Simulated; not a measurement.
# AlN: single points about a listed cell, part 2 of 2

A set of self-consistent runs on AlN under random distortions, further strains and shifts, swapped elements, to map its energy surface near the listed cell.

DFT PBE, scalar-relativistic, plane waves, PAW.

### 4 A distortion of lower symmetry

Against the listed cell: strain xx, yy, zz, yz, xz, xy = +2.6, +2.6, +5.6, +0.0, +0.0, +0.0 %; atoms moved by 0.15 Å root mean square, at most 0.18 Å.

Input file input.yaml:

```yaml
crystal:
  lattice:
    - [3.397800176, 0.0, 0.0]
    - [-1.698900088, 2.9425812695, 0.0]
    - [0.0, 0.0, 4.4215221448]
  atoms:
    - { symbol: Al, position: [0.33333333, 0.66666667, 0.7232797567] }
    - { symbol: Al, position: [0.66666667, 0.33333333, 0.2767202433] }
    - { symbol: "N", position: [0.33333333, 0.66666667, 0.2069625222] }
    - { symbol: "N", position: [0.66666667, 0.33333333, 0.7930374778] }
basis:
  ecutwfc: 420
kpoints:
  mp_grid: { grid: [9, 9, 6] }
hamiltonian:
  xc: pbe
scf:
  occupations: { method: gaussian, width: 0.02 }
output:
  forces: true
  stress: true
  eigenvalues: true
```

Started as:

```sh
dft run input.yaml --threads 1 --pin off --max-ram 1331MiB --backend cpu --events-out ev --progress --plain --runs-dir out
```

Log:

```text
Warning: RAYON_NUM_THREADS=1 ignored (pool sized by the plan → 1); use --threads N
Engine: dft, x86_64-unknown-linux-gnu
Pseudopotentials: kind: paw
Pseudopotential: Al, paw, valence charge 3, recommended cutoff 420 eV (normal), Al.paw
Pseudopotential: N, paw, valence charge 5, recommended cutoff 420 eV (normal), N.paw
Functional definition: PBE
  parameter kappa = 0.804
  parameter beta = 0.06672455060314922
  exchange = pbe_x(kappa = kappa, mu = beta*pi^2/3)
  correlation = pbe_c(beta = beta)
Crystal: 4 atoms, lattice volume = 44.208 Å³
Basis set: ecut = 420 eV, 879 PW (Γ), exchange–correlation on 48×48×60 points (8 copies of the dense FFT grid, shifted against one another)
Bands: 12, of which v1, the nominal top of the filled ones, is band 8 counted from 1 (7 counted from 0)
Symmetry: 12 space group operations
Space group: P-3m1 (ITA 164), of the structure as read, at distance tolerance 3.5e-5 Å
k-points: 62 of 486
Non-local potential: Al, projectors of the file, l = 0: 2, l = 1: 2, l = 2: 1
Non-local potential: N, projectors of the file, l = 0: 2, l = 1: 2, l = 2: 1
PAW form: soft (Blöchl's): semilocal exchange-correlation on the pseudo side does not see the compensation charge
PAW one-centre angular grid: Al, 110 points (default); XC on 64 Gauss nodes
PAW one-centre angular grid: N, 110 points (default); XC on 64 Gauss nodes
Initial density: superposition of atomic densities (neutral atoms: chi_scale 0, normalization atom), corrected by the library's trained network
Initial wavefunctions: pseudopotential atomic-orbital guess
Functional: x = pbe(κ = 0.804, μ = 0.2195149727645171), c = pbe(β = 0.06672455060314922)
SCF iter   1: F=—  HF=-1846.877547 eV  |F-HF|=—  |Δ(HF+E_count)|=         —  Δρ=3.28e-3  dr2=5.76e-3  ethr=1.77e-3  ⟨swp⟩=6.5  Hψ=5136  notcnv=0
preconditioner: auto → none  [insulator: Δε(μ)=2.332 eV  Ē_g=11.952 eV  σ=0.020 eV  W_gap=1.00  n_scr=8 (ndim 8)  ℏωp=22.3 eV  f_vac=0.000  D(μ)=0.00/eV (n_scr^D=0)  ε∞_Penn≈4.5]
SCF iter   2: F=—  HF=-1846.876430 eV  |F-HF|=—  |Δ(HF+E_count)|=   1.12e-3  Δρ=1.23e-3  dr2=4.34e-4  ethr=3.60e-5  ⟨swp⟩=2.5  Hψ=1833  notcnv=0
SCF iter   3: F=—  HF=-1846.876561 eV  |F-HF|=—  |Δ(HF+E_count)|=   1.32e-4  Δρ=6.01e-4  dr2=6.13e-5  ethr=2.71e-6  ⟨swp⟩=2.3  Hψ=1115  notcnv=0
SCF iter   4: F=—  HF=-1846.876361 eV  |F-HF|=—  |Δ(HF+E_count)|=   2.00e-4  Δρ=2.20e-4  dr2=1.08e-5  ethr=3.83e-7  ⟨swp⟩=2.9  Hψ=1238  notcnv=0
SCF iter   5: F=—  HF=-1846.876372 eV  |F-HF|=—  |Δ(HF+E_count)|=   1.06e-5  Δρ=3.45e-5  dr2=2.74e-7  ethr=6.73e-8  ⟨swp⟩=2.7  Hψ=1331  notcnv=0
SCF iter   6: F=-1846.876372 eV  HF=-1846.876372 eV  |F-HF|=3.46e-9  |Δ(HF+E_count)|=   3.65e-7  Δρ=2.43e-6  dr2=1.75e-9  ethr=6.25e-10  ⟨swp⟩=5.0  Hψ=3657  notcnv=0
SCF 1 converged in 6 iterations: F = -1846.876372 eV  dr2 = 1.75e-9
SCF converged after 6 iterations
Free energy (F): -1846.876372 eV
Harris-Foulkes:  -1846.876372 eV  (|F-HF|=3.46e-9)
Internal energy: -1846.876372 eV  (E = F + TS)
E sigma→0 (E₀):  -1846.876372 eV
Fermi energy:    8.631536 eV
--- Per-component energies (eV) ---
  E_band       = 26.927550
  E_kinetic    = 309.891753
  E_local      = -452.605420  (includes V_loc(G=0)·N_el)
  E_nonlocal   = 108.794603
  E_hartree    = 159.179703
  E_xc         = -201.370320
  E_vxc        = -213.059464  (∫ρ·V_xc dr)
  E_paw        = -1188.266620  (= ΣΔE_a)
  E_vpaw       = -44.453207  (= ΣTr[D̂ρ^β])
  E_aug_tail   = 0.000187  (compensation charges beyond the density's cutoff)
  E_ewald      = -582.500258
  E_smearing   = -0.000000  (= −TS)
  E_closure    = -0.000000  (closes the sum)
  Σ components = -1846.876372   (vs F -1846.876372, Δ=0.00e0)
--- Forces (eV/Å), atoms counted from 1 ---
  atom   1  Al     0.00000000     0.00000000     2.08253479
  atom   2  Al    -0.00000000    -0.00000000    -2.08253479
  atom   3  N      0.00000000    -0.00000000     3.54456682
  atom   4  N     -0.00000000     0.00000000    -3.54456682
  max |Σ_I F_I| component: 4.44e-16 eV/Å
--- Stress (GPa, compression-positive) ---
      -13.867768       0.000000      -0.000000
        0.000000     -13.867768       0.000000
        0.000000       0.000000     -15.892910
  P = ⅓ Tr σ = -14.5428 GPa (-145.428 kbar)
--- Band table (eV; the first three rows and the last of 62) ---
  k-point 0: bands = ["-8.2269", "-5.0872", "1.3364", "4.9415", "4.9415", "6.5032", "6.5032", "7.4442", "9.8189", "11.9395", "15.5885", "15.5885"]
  k-point 1: bands = ["-8.0877", "-5.3951", "1.7413", "5.0234", "5.0234", "6.4057", "6.4057", "6.7654", "10.4141", "12.2220", "15.4292", "15.4292"]
  k-point 2: bands = ["-7.6973", "-6.0825", "2.7329", "5.2379", "5.2379", "5.4955", "6.1578", "6.1578", "11.5641", "12.7740", "15.3677", "15.3677"]
  k-point 61: bands = ["-5.8180", "-5.8180", "1.4190", "1.4190", "2.9337", "3.4187", "7.1568", "7.1568", "12.9019", "13.4457", "13.4457", "15.6513"]
```

Wall time 1.2 s (1 thread of an x86-64 CPU, shared host); peak memory 0.37 GiB.

### 5 A random distortion, cell strained

The change: strain xx, yy, zz, yz, xz, xy = +0.2, -0.4, +1.2, -1.0, -0.2, +0.5 %; atoms moved by 0.06 Å root mean square, at most 0.08 Å.

Input file input.yaml:

```yaml
crystal:
  lattice:
    - [3.3184418829, 0.0172892442, -0.0070879277]
    - [-1.6442480168, 2.8489179717, -0.0251397999]
    - [-0.0089613848, -0.04187563, 4.2381068854]
  atoms:
    - { symbol: Al, position: [0.3267293831, 0.662619084, 0.7628260757] }
    - { symbol: Al, position: [0.6750996854, 0.3449217674, 0.2531354752] }
    - { symbol: "N", position: [0.3178736388, 0.648415927, 0.2507713317] }
    - { symbol: "N", position: [0.680300312, 0.3440432216, 0.7332671174] }
basis:
  ecutwfc: 420
kpoints:
  mp_grid: { grid: [9, 9, 6] }
hamiltonian:
  xc: pbe
scf:
  occupations: { method: gaussian, width: 0.02 }
output:
  forces: true
  stress: true
  eigenvalues: true
```

Started as:

```sh
dft run input.yaml --threads 1 --pin off --max-ram 1331MiB --backend cpu --events-out ev --progress --plain --runs-dir out
```

Log:

```text
Warning: RAYON_NUM_THREADS=1 ignored (pool sized by the plan → 1); use --threads N
[... 9 set-up lines as earlier in the session ...]
Crystal: 4 atoms, lattice volume = 40.183 Å³
Basis set: ecut = 420 eV, 775 PW (Γ), exchange–correlation on 48×48×60 points (8 copies of the dense FFT grid, shifted against one another)
Bands: 12, of which v1, the nominal top of the filled ones, is band 8 counted from 1 (7 counted from 0)
Symmetry: 1 space group operations
Space group: P1 (ITA 1), of the structure as read, at distance tolerance 3.4e-5 Å
k-points: 244 of 486 (time reversal used)
[... 8 set-up lines as earlier in the session ...]
SCF iter   1: F=—  HF=-1847.927088 eV  |F-HF|=—  |Δ(HF+E_count)|=         —  Δρ=2.28e-3  dr2=1.83e-3  ethr=1.77e-3  ⟨swp⟩=6.4  Hψ=20059  notcnv=0
preconditioner: auto → none  [insulator: Δε(μ)=3.135 eV  Ē_g=13.346 eV  σ=0.020 eV  W_gap=1.00  n_scr=8 (ndim 8)  ℏωp=23.4 eV  f_vac=0.000  D(μ)=0.00/eV (n_scr^D=0)  ε∞_Penn≈4.1]
SCF iter   2: F=—  HF=-1847.927073 eV  |F-HF|=—  |Δ(HF+E_count)|=   1.54e-5  Δρ=8.90e-4  dr2=1.76e-4  ethr=1.14e-5  ⟨swp⟩=2.4  Hψ=7712  notcnv=0
SCF iter   3: F=—  HF=-1847.927127 eV  |F-HF|=—  |Δ(HF+E_count)|=   5.42e-5  Δρ=4.28e-4  dr2=3.31e-5  ethr=1.10e-6  ⟨swp⟩=2.1  Hψ=4438  notcnv=0
SCF iter   4: F=—  HF=-1847.926854 eV  |F-HF|=—  |Δ(HF+E_count)|=   2.73e-4  Δρ=2.35e-4  dr2=1.94e-5  ethr=2.07e-7  ⟨swp⟩=2.0  Hψ=4412  notcnv=0
SCF iter   5: F=—  HF=-1847.926857 eV  |F-HF|=—  |Δ(HF+E_count)|=   2.80e-6  Δρ=3.99e-5  dr2=4.10e-7  ethr=1.21e-7  ⟨swp⟩=2.5  Hψ=4512  notcnv=0
SCF iter   6: F=-1847.926857 eV  HF=-1847.926857 eV  |F-HF|=3.80e-8  |Δ(HF+E_count)|=   3.33e-7  Δρ=1.25e-5  dr2=3.03e-8  ethr=6.25e-10  ⟨swp⟩=5.0  Hψ=14765  notcnv=0
SCF 1 converged in 6 iterations: F = -1847.926857 eV  dr2 = 3.03e-8
SCF converged after 6 iterations
Free energy (F): -1847.926857 eV
Harris-Foulkes:  -1847.926857 eV  (|F-HF|=3.80e-8)
Internal energy: -1847.926857 eV  (E = F + TS)
E sigma→0 (E₀):  -1847.926857 eV
Fermi energy:    10.458897 eV
--- Per-component energies (eV) ---
  E_band       = 38.990656
  E_kinetic    = 319.798002
  E_local      = -436.333276  (includes V_loc(G=0)·N_el)
  E_nonlocal   = 109.513894
  E_hartree    = 154.308862
  E_xc         = -204.122535
  E_vxc        = -216.655144  (∫ρ·V_xc dr)
  E_paw        = -1189.705923  (= ΣΔE_a)
  E_vpaw       = -45.951259  (= ΣTr[D̂ρ^β])
  E_aug_tail   = 0.000193  (compensation charges beyond the density's cutoff)
  E_ewald      = -601.386074
  E_smearing   = -0.000000  (= −TS)
  E_closure    = -0.000000  (closes the sum)
  Σ components = -1847.926857   (vs F -1847.926857, Δ=0.00e0)
--- Forces (eV/Å), atoms counted from 1 ---
  atom   1  Al     0.53518837     0.43864308    -0.42578460
  atom   2  Al    -0.37545486    -0.95070722     0.36123987
  atom   3  N      0.49071085     1.13425034    -0.79266747
  atom   4  N     -0.65044206    -0.62219369     0.85714471
  max |Σ_I F_I| component: 6.75e-5 eV/Å
--- Stress (GPa, compression-positive) ---
        5.116914       2.013048       1.177411
        2.013071      -4.806005       3.617094
        1.177413       3.617106      -1.142973
  P = ⅓ Tr σ = -0.2774 GPa (-2.774 kbar)
--- Band table (eV; the first three rows and the last of 244) ---
  k-point 0: bands = ["-7.8154", "-4.3205", "2.0604", "5.4235", "5.9603", "7.2240", "7.3040", "8.8936", "12.0242", "13.2664", "16.9380", "17.4120"]
  k-point 1: bands = ["-7.6524", "-4.6943", "2.5383", "5.5271", "6.0450", "7.0869", "7.2137", "8.1606", "12.6370", "13.5532", "16.8335", "17.1720"]
  k-point 2: bands = ["-7.1785", "-5.5307", "3.6982", "5.8198", "6.2762", "6.6691", "6.7586", "7.0013", "13.6987", "14.2015", "16.8793", "17.0001"]
  k-point 243: bands = ["-6.1417", "-4.7947", "2.3131", "3.4606", "4.5008", "5.1674", "6.9472", "7.1372", "13.6410", "15.0425", "16.8258", "17.4027"]
```

Wall time 7.8 s (1 thread of an x86-64 CPU, shared host); peak memory 0.48 GiB.

### 6 Results

What follows sums up all 2 parts.

```
step                                       case  energy (meV/atom)  pressure (GPa)  largest force (eV/Å)  gap on the mesh (eV)
   3  one element swapped, cell strained: N → P                n/a            93.2                  0.00                  0.00
   4             a distortion of lower symmetry               +0.0           -14.5                  3.54                  2.37
   5         a random distortion, cell strained             -262.6            -0.3                  1.47                  3.13
```

Energies are counted from step 4, with the smearing taken to zero. Other atoms or functionals have another zero of energy (n/a). A gap of 0.00 means none on the mesh at this level.

What this shows: Among the distorted cells of the listed formula and level the largest force, 3.54 eV/Å, comes in step 4, shared by 2 atoms. Among the distorted cells of the listed formula and level the gap runs from 2.37 eV to 3.13 eV.

The gaps are Kohn-Sham values of a semilocal functional, not quasiparticle or optical gaps. Such gaps usually fall short of the measured ones.
